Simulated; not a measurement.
**Ionisation of Ne: one atom, several choices of relativity**

How much does the choice of relativity matter for taking an electron from Ne? Both Ne ([Ne]) and Ne⁺ ([He] 2s2 2p5) are run for each choice.

The numbers are computed with a radial shooting solver on a logarithmic mesh, Libxc functionals (Kohn-Sham, PBE, spin-unpolarised, spherical densities), except any that are marked as measured or tabulated.

## (1) What is computed

```
element       : neon (Z = 10)
charge        : 0
electrons     : 10
configuration : [Ne]
ion           : Ne⁺, [He] 2s2 2p5
choices       : non-relativistic; scalar-relativistic; Dirac, 2j+1 shares; Dirac, low j first; scalar-relativistic, finite nucleus; Dirac, 2j+1 shares, finite nucleus; Dirac, c × 100; Dirac, c × 10; Dirac, c × 0.75
```

## (2) non-relativistic: Ne

Settings of this run:

```text
Z 10
configuration [Ne] 3s0 3p0
relativity non-relativistic
functional pbe,pbe
spin unpolarised
nucleus point
```

## (3) non-relativistic: Ne⁺

Settings of this run:

```text
Z 10
configuration [He] 2s2 2p5
relativity non-relativistic
functional pbe,pbe
spin unpolarised
nucleus point
```

## (4) scalar-relativistic: Ne

Settings of this run:

```text
Z 10
configuration [Ne] 3s0 3p0
relativity scalar-relativistic
functional pbe,pbe
spin unpolarised
nucleus point
c 137.035999084
```

## (5) scalar-relativistic: Ne⁺

Settings of this run:

```text
Z 10
configuration [He] 2s2 2p5
relativity scalar-relativistic
functional pbe,pbe
spin unpolarised
nucleus point
c 137.035999084
```

## (6) Dirac, 2j+1 shares: Ne

Settings of this run:

```text
Z 10
configuration [Ne] 3s0 3p0
relativity Dirac
functional pbe,pbe
spin unpolarised
j_filling average
nucleus point
c 137.035999084
```

## (7) Dirac, 2j+1 shares: Ne⁺

Settings, as their differences from step 6:

```diff
@@ -1,3 +1,3 @@
 Z 10
-configuration [Ne] 3s0 3p0
+configuration [He] 2s2 2p5
 relativity Dirac
```

## (8) Dirac, low j first: Ne

Settings of this run:

```text
Z 10
configuration [Ne] 3s0 3p0
relativity Dirac
functional pbe,pbe
spin unpolarised
j_filling energy
nucleus point
c 137.035999084
```

## (9) Dirac, low j first: Ne⁺

Settings, as their differences from step 8:

```diff
@@ -1,3 +1,3 @@
 Z 10
-configuration [Ne] 3s0 3p0
+configuration [He] 2s2 2p5
 relativity Dirac
```

## (10) scalar-relativistic, finite nucleus: Ne

Settings of this run:

```text
Z 10
configuration [Ne] 3s0 3p0
relativity scalar-relativistic
functional pbe,pbe
spin unpolarised
nucleus finite rms 3.0055 fm
c 137.035999084
```

## (11) scalar-relativistic, finite nucleus: Ne⁺

Settings, as their differences from step 10:

```diff
@@ -1,3 +1,3 @@
 Z 10
-configuration [Ne] 3s0 3p0
+configuration [He] 2s2 2p5
 relativity scalar-relativistic
```

## (12) Dirac, 2j+1 shares, finite nucleus: Ne

Settings of this run:

```text
Z 10
configuration [Ne] 3s0 3p0
relativity Dirac
functional pbe,pbe
spin unpolarised
j_filling average
nucleus finite rms 3.0055 fm
c 137.035999084
```

## (13) Dirac, 2j+1 shares, finite nucleus: Ne⁺

Settings, as their differences from step 12:

```diff
@@ -1,3 +1,3 @@
 Z 10
-configuration [Ne] 3s0 3p0
+configuration [He] 2s2 2p5
 relativity Dirac
```

## (14) Dirac, c × 100: Ne

Settings of this run:

```text
Z 10
configuration [Ne] 3s0 3p0
relativity Dirac
functional pbe,pbe
spin unpolarised
j_filling average
nucleus point
c 13703.59991
```

## (15) Dirac, c × 100: Ne⁺

Settings, as their differences from step 14:

```diff
@@ -1,3 +1,3 @@
 Z 10
-configuration [Ne] 3s0 3p0
+configuration [He] 2s2 2p5
 relativity Dirac
```

## (16) Dirac, c × 10: Ne

Settings of this run:

```text
Z 10
configuration [Ne] 3s0 3p0
relativity Dirac
functional pbe,pbe
spin unpolarised
j_filling average
nucleus point
c 1370.35999
```

## (17) Dirac, c × 10: Ne⁺

Settings, as their differences from step 16:

```diff
@@ -1,3 +1,3 @@
 Z 10
-configuration [Ne] 3s0 3p0
+configuration [He] 2s2 2p5
 relativity Dirac
```

## (18) Dirac, c × 0.75: Ne

Settings of this run:

```text
Z 10
configuration [Ne] 3s0 3p0
relativity Dirac
functional pbe,pbe
spin unpolarised
j_filling average
nucleus point
c 102.777
```

## (19) Dirac, c × 0.75: Ne⁺

Settings, as their differences from step 18:

```diff
@@ -1,3 +1,3 @@
 Z 10
-configuration [Ne] 3s0 3p0
+configuration [He] 2s2 2p5
 relativity Dirac
```

What does the calculation give? Wanted: for each run, relativity; E(Ne); Δ-SCF; −ε(HOMO); <r> HOMO; error.

As calculated:

| relativity | E(Ne) (hartree) | Δ-SCF (eV) | −ε(HOMO) (eV) | <r> HOMO (bohr) | error (eV) |
| --- | --- | --- | --- | --- | --- |
| non-relativistic | -128.86643 | 22.491 | 13.347 | 0.9816 | +0.93 |
| scalar-relativistic | -129.01346 | 22.475 | 13.334 | 0.9815 | +0.91 |
| Dirac, 2j+1 shares | -129.01350 | 22.475 | 13.298 | 0.9826 | +0.91 |
| Dirac, low j first | -129.01350 | 22.436 | 13.298 | 0.9826 | +0.87 |
| scalar-relativistic, finite nucleus | -129.01342 | 22.475 | 13.334 | 0.9815 | +0.91 |
| Dirac, 2j+1 shares, finite nucleus | -129.01345 | 22.475 | 13.298 | 0.9826 | +0.91 |
| Dirac, c × 100 | -128.86644 | 22.491 | 13.347 | 0.9816 | +0.93 |
| Dirac, c × 10 | -128.86789 | 22.490 | 13.347 | 0.9816 | +0.93 |
| Dirac, c × 0.75 | -129.12843 | 22.464 | 13.260 | 0.9833 | +0.90 |

**Reading.** The NIST Atomic Spectra Database lists 21.565 eV (measured). The smallest miss is that of Dirac, low j first (+0.87 eV), the largest that of non-relativistic (+0.93 eV). Runs with a scaled speed of light are not ranked. The ionisation energies span 0.05 eV, the total energies of Ne 7.13 eV (scaled speeds of light included): most of the change in the total cancels in the difference. From the non-relativistic level to Dirac, 2j+1 shares, finite nucleus the 1s level goes from -829.66 to -830.77 eV and the ionisation energy moves by -0.02 eV. Levels marked c × scale the speed of light and are no model of nature. Spin polarisation and multiplet splitting of open shells are left out at every level.

**Sources of the measured values.**

NIST Atomic Spectra Database reports: ionisation energy of Ne 21.5645 eV.

Timing: 18 timed runs behind this took 0.03 to 0.05 s of wall time each (median 0.04 s), on one thread (processor not recorded).
